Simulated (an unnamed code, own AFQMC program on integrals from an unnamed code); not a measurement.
**The bromine atom (doublet): AFQMC on the coupled-cluster ladder, cc-pVQZ**

How near does AFQMC come to the top of the ladder for the bromine atom (doublet)?

The runs use the unnamed code, Gaussian basis, and an in-house AFQMC program on its integrals; all values are calculated; cc-pVQZ, frozen cores.

Plan: PBE (unrestricted); CCSD(T) on UHF; CCSDT(Q) on UHF; r2SCAN (unrestricted); PBE0 (unrestricted); B3LYP (unrestricted); wB97M-V (unrestricted); B2PLYP (unrestricted); Phaseless AFQMC, CISD trial on UHF; Phaseless AFQMC, single-determinant trial on UHF; Free-projection AFQMC, CISD trial on UHF.

**1. The atom**

A free atom, in its lowest state of this spin that the program finds. No spin-orbit coupling is included. The filled d shell of Br may be among the frozen orbitals whatever the setting's name suggests; the logs give the count.

1 atom, charge 0, spin multiplicity 2.

**2. PBE (unrestricted)**

File in.yaml:

```yaml
crystal:
  periodic: [false, false, false]
  atoms:
    - {symbol: Br, position_ang: [0.000000, 0.000000, 0.000000]}
basis:
  gaussian: {orbitals: cc-pVQZ}
magnetization: {spin_polarized: true, initial_magnetization: 1}
hamiltonian: {xc: {name: PBE}}
output: {orbitals: {seedname: orbitals}}
```

Command:

```sh
> dft run in.yaml --threads 1 --pin off --events-out ev --progress --plain --max-ram 5120MiB --backend cpu
```

The log of the run:

```text
Functional definition: PBE
  name "PBE"
  cite "Perdew, Burke & Ernzerhof, Phys. Rev. Lett. 77, 3865 (1996) doi:10.1103/PhysRevLett.77.3865"
  parent pbe
  parameter kappa = 0.804
  parameter beta = 0.06672455060314922
  exchange = pbe_x(kappa = kappa, mu = beta*pi^2/3)
  correlation = pbe_c(beta = beta)
414 factors; their error is unknown
mean field evaluation 1: about -70035.7114 eV, gradient 7.4e0 eV
mean field evaluation 2: about -70035.5506 eV, gradient 8.2e0 eV
mean field evaluation 4: about -70035.8253 eV, gradient 2.2e0 eV
mean field evaluation 8: about -70035.8470 eV, gradient 9.7e-2 eV
mean field evaluation 16: about -70035.5808 eV, gradient 6.9e0 eV
mean field evaluation 32: about -70035.5999 eV, gradient 6.5e0 eV
mean field -70035.84702202 eV, -2573.7699060569 hartree, gradient 4.4e-5 eV, S^2 0.752552; 3 other end points of the search recorded, 0 dependent functions left out
reference -70035.84704589 eV, -2573.7699069344 hartree; 18, 17 occupied and 50, 51 virtual orbitals, 414 factors
Total energy: -70035.84704589 eV, -2573.7699069344 hartree
```

It took 3.1 s on 1 thread of AMD EPYC 7R13 (Zen 3), shared host.

From the report: ⟨S²⟩ of the determinant 0.753 (pure doublet: 0.75).

**3. CCSD(T) on UHF**

in.yaml: that of step 2 with these lines changed.

```diff
@@ -7,3 +7,2 @@
 magnetization: {spin_polarized: true, initial_magnetization: 1}
-hamiltonian: {xc: {name: PBE}}
-output: {orbitals: {seedname: orbitals}}
+correlation: {method: ccsd_t, electrons: outside_noble_gas, hamiltonian_folder: ham}
```

Command:

```sh
> dft run in.yaml --threads 1 --pin off --events-out ev --progress --plain --max-ram 15360MiB --backend cuda --devices 0, --max-vram 18GiB
```

The log of the run (excerpt; [...] marks lines left out):

```text
Functional definition: HF
  name "HF"
  cite "Fock, Z. Phys. 61, 126 (1930) doi:10.1007/BF01340294"
  parent pbe
[...]
445 factors; integrals over basis functions are off by at most 5.7e-5 eV
[...]
mean field -69999.87666868 eV, -2572.4480199534 hartree, gradient 1.7e-6 eV, S^2 0.759533; 4 other end points of the search recorded, 0 dependent functions left out
14 core orbitals not correlated: weight in the atoms' cores, before any rotation towards them, 1.000 or more for the frozen orbitals, at most 0.000 for the correlated occupied ones
reference -69999.87666868 eV, -2572.4480199534 hartree; 4, 3 occupied and 50, 51 virtual orbitals, 445 factors
second order -4.05725788 eV of doubles, -0.00000000 eV of singles
cycle   1  -4.45830840 eV  change   -4.0e-1 eV  update   3.7e-2
[...]
cycle   8  -4.57590804 eV  change    2.5e-6 eV  update   3.5e-6
perturbative correction -0.15703085 eV, -0.0057707775 hartree
Total energy: -70004.60960757 eV, -2572.6219522495 hartree
```

It took 6.5 s on 1 × NVIDIA H100 80GB HBM3 with 1 thread of AMD EPYC 7R13 (Zen 3), shared host.

From the report: ⟨S²⟩ of the determinant 0.760 (pure doublet: 0.75); correlation -4.7329 eV; T1 0.007; largest double amplitude 0.04.

This run also writes the integrals to the folder ham.

**4. CCSDT(Q) on UHF**

File in.yaml:

```yaml
crystal:
  periodic: [false, false, false]
  atoms:
    - {symbol: Br, position_ang: [0.000000, 0.000000, 0.000000]}
basis:
  gaussian: {orbitals: cc-pVQZ}
magnetization: {spin_polarized: true, initial_magnetization: 1}
correlation: {method: ccsdt_q, electrons: outside_noble_gas}
```

Launched as before.

The log of the run (excerpt; [...] marks lines left out):

```text
Functional definition: HF
  name "HF"
  cite "Fock, Z. Phys. 61, 126 (1930) doi:10.1007/BF01340294"
  parent pbe
[...]
634 factors; integrals over basis functions are off by at most 3.9e-8 eV
[...]
mean field -69999.87666843 eV, -2572.4480199442 hartree, gradient 2.4e-6 eV, S^2 0.759533; 4 other end points of the search recorded, 0 dependent functions left out
14 core orbitals not correlated: weight in the atoms' cores, before any rotation towards them, 1.000 or more for the frozen orbitals, at most 0.000 for the correlated occupied ones
reference -69999.87666843 eV, -2572.4480199442 hartree; 4, 3 occupied and 50, 51 virtual orbitals, 634 factors
second order -4.05727090 eV of doubles, -0.00000000 eV of singles
cycle   1  -4.45831102 eV  change   -4.0e-1 eV  update   4.9e-2
[...]
cycle  11  -4.74943106 eV  change   -2.1e-7 eV  update   5.4e-7
perturbative correction -0.00467064 eV, -0.0001716429 hartree
Total energy: -70004.63077013 eV, -2572.6227299594 hartree
```

It took 6.6 s on 1 × NVIDIA H100 80GB HBM3 with 1 thread of AMD EPYC 7R13 (Zen 3), shared host.

From the report: ⟨S²⟩ of the determinant 0.760 (pure doublet: 0.75); correlation -4.7541 eV; T1 0.007; largest double amplitude 0.05.

**5. r2SCAN (unrestricted)**

in.yaml: that of step 4 with these lines changed.

```diff
@@ -7,2 +7,2 @@
 magnetization: {spin_polarized: true, initial_magnetization: 1}
-correlation: {method: ccsdt_q, electrons: outside_noble_gas}
+hamiltonian: {xc: {name: r2SCAN}}
```

Command:

```sh
> dft run in.yaml --threads 1 --pin off --events-out ev --progress --plain --max-ram 5120MiB --backend cpu
```

The log of the run (excerpt; [...] marks lines left out):

```text
Functional definition: r2SCAN
  name "r2SCAN"
  cite "Furness, Kaplan, Ning, Perdew & Sun, J. Phys. Chem. Lett. 11, 8208 (2020) doi:10.1021/acs.jpclett.0c02405"
  cite "Furness, Kaplan, Ning, Perdew & Sun, J. Phys. Chem. Lett. 11, 9248 (2020) doi:10.1021/acs.jpclett.0c03077"
  parent r2scan
[...]
414 factors; their error is unknown
[...]
mean field -70045.97081101 eV, -2574.1419484403 hartree, gradient 1.7e-5 eV, S^2 0.754684; 8 other end points of the search recorded, 0 dependent functions left out
reference -70045.97082001 eV, -2574.1419487712 hartree; 18, 17 occupied and 50, 51 virtual orbitals, 414 factors
Total energy: -70045.97082001 eV, -2574.1419487712 hartree
```

It took 11 s on 1 thread of AMD EPYC 7R13 (Zen 3), shared host.

From the report: ⟨S²⟩ of the determinant 0.755 (pure doublet: 0.75).

**6. PBE0 (unrestricted)**

in.yaml: that of step 5 with these lines changed.

```diff
@@ -7,2 +7,3 @@
 magnetization: {spin_polarized: true, initial_magnetization: 1}
-hamiltonian: {xc: {name: r2SCAN}}
+hamiltonian: {xc: {name: PBE0}}
+output: {orbitals: {seedname: orbitals}}
```

Launched as before.

The log of the run:

```text
Functional definition: PBE0
  name "PBE0"
  cite "Adamo & Barone, J. Chem. Phys. 110, 6158 (1999) doi:10.1063/1.478522"
  cite "Perdew, Burke & Ernzerhof, Phys. Rev. Lett. 77, 3865 (1996) doi:10.1103/PhysRevLett.77.3865"
  parent pbe
  parameter a = 0.25
  parameter kappa = 0.804
  parameter beta = 0.06672455060314922
  exchange = (1 - a)*pbe_x(kappa = kappa, mu = beta*pi^2/3) + a*exact_x
  correlation = pbe_c(beta = beta)
471 factors; their error is unknown
mean field evaluation 1: about -70037.8691 eV, gradient 5.4e0 eV
mean field evaluation 2: about -70037.9728 eV, gradient 2.0e0 eV
mean field evaluation 4: about -70037.9794 eV, gradient 1.5e-1 eV
mean field evaluation 8: about -70038.3314 eV, gradient 1.3e-3 eV
mean field -70038.33137391 eV, -2573.8612043051 hartree, gradient 2.7e-5 eV, S^2 0.753595; 0 other end points of the search recorded, 0 dependent functions left out
reference -70038.33139188 eV, -2573.8612049656 hartree; 18, 17 occupied and 50, 51 virtual orbitals, 471 factors
Total energy: -70038.33139188 eV, -2573.8612049656 hartree
```

Wall time 1.3 s (1 thread of AMD EPYC 7R13 (Zen 3), shared host).

From the report: ⟨S²⟩ of the determinant 0.754 (pure doublet: 0.75).

**7. B3LYP (unrestricted)**

in.yaml: that of step 6 with these lines changed.

```diff
@@ -7,3 +7,2 @@
 magnetization: {spin_polarized: true, initial_magnetization: 1}
-hamiltonian: {xc: {name: PBE0}}
-output: {orbitals: {seedname: orbitals}}
+hamiltonian: {xc: {name: B3LYP}}
```

Same command.

The log of the run:

```text
Functional definition: B3LYP
  name "B3LYP"
  cite "Stephens, Devlin, Chabalowski & Frisch, J. Phys. Chem. 98, 11623 (1994) doi:10.1021/j100096a001"
  cite "Becke, Phys. Rev. A 38, 3098 (1988) doi:10.1103/PhysRevA.38.3098"
  cite "Lee, Yang & Parr, Phys. Rev. B 37, 785 (1988) doi:10.1103/PhysRevB.37.785"
  cite "Vosko, Wilk & Nusair, Can. J. Phys. 58, 1200 (1980) doi:10.1139/p80-159"
  parameter a0 = 0.2
  parameter ax = 0.72
  parameter ac = 0.81
  exchange = (1 - a0 - ax)*slater_x + ax*b88_x + a0*exact_x
  correlation = (1 - ac)*vwn_rpa_c + ac*lyp_c
466 factors; their error is unknown
mean field evaluation 1: about -70046.9059 eV, gradient 5.9e0 eV
mean field evaluation 2: about -70047.0041 eV, gradient 2.5e0 eV
mean field evaluation 4: about -70047.0124 eV, gradient 1.5e-1 eV
mean field evaluation 8: about -70047.2932 eV, gradient 5.0e-4 eV
mean field -70047.29318058 eV, -2574.1905446256 hartree, gradient 1.2e-5 eV, S^2 0.752532; 0 other end points of the search recorded, 0 dependent functions left out
reference -70047.29333235 eV, -2574.1905502030 hartree; 18, 17 occupied and 50, 51 virtual orbitals, 466 factors
Total energy: -70047.29333235 eV, -2574.1905502030 hartree
```

Run time: 1.3 s. Hardware: 1 thread of AMD EPYC 7R13 (Zen 3), shared host.

From the report: ⟨S²⟩ of the determinant 0.753 (pure doublet: 0.75).

**8. wB97M-V (unrestricted)**

in.yaml: that of step 7 with these lines changed.

```diff
@@ -7,2 +7,3 @@
 magnetization: {spin_polarized: true, initial_magnetization: 1}
-hamiltonian: {xc: {name: B3LYP}}
+hamiltonian: {xc: {name: wB97M-V}}
+output: {orbitals: {seedname: orbitals}}
```

The command is unchanged.

The log of the run (excerpt; [...] marks lines left out):

```text
Functional definition: wB97M-V
  name "wB97M-V"
  cite "Mardirossian & Head-Gordon, J. Chem. Phys. 144, 214110 (2016) doi:10.1063/1.4952647"
  cite "Becke, J. Chem. Phys. 107, 8554 (1997) doi:10.1063/1.475007"
  cite "Vydrov & Van Voorhis, J. Chem. Phys. 133, 244103 (2010) doi:10.1063/1.3521275"
  # Of w^i u^j: cxij and so on, Table III.
[...]
  gx(w, u) = 1 - cx + cx01*u + cx10*w
  gss(w, u) = css00 + css04*u^4 + css10*w + css20*w^2 + css43*w^4*u^3
  gos(w, u) = cos00 + cos10*w + (cos20 + cos21*u)*w^2 + (cos60 + cos61*u)*w^6
[...]
      + integral(e_c_pw_mod_opposite_spin*gos(b97_w_opposite, b97_u_opposite)) + vv10(b, c)
466 factors; their error is unknown
67 factors; integrals over basis functions are off by at most 2.1e-4 eV
[...]
mean field -70042.57288719 eV, -2574.0170770433 hartree, gradient 7.2e-5 eV, S^2 0.752326; 0 other end points of the search recorded, 0 dependent functions left out
reference -70042.57291415 eV, -2574.0170780340 hartree; 18, 17 occupied and 50, 51 virtual orbitals, 466 factors
Total energy: -70042.57291415 eV, -2574.0170780340 hartree
```

It took 3.7 s on 1 thread of AMD EPYC 7R13 (Zen 3), shared host.

From the report: ⟨S²⟩ of the determinant 0.752 (pure doublet: 0.75).

(Part 1 of 2 ends here.)
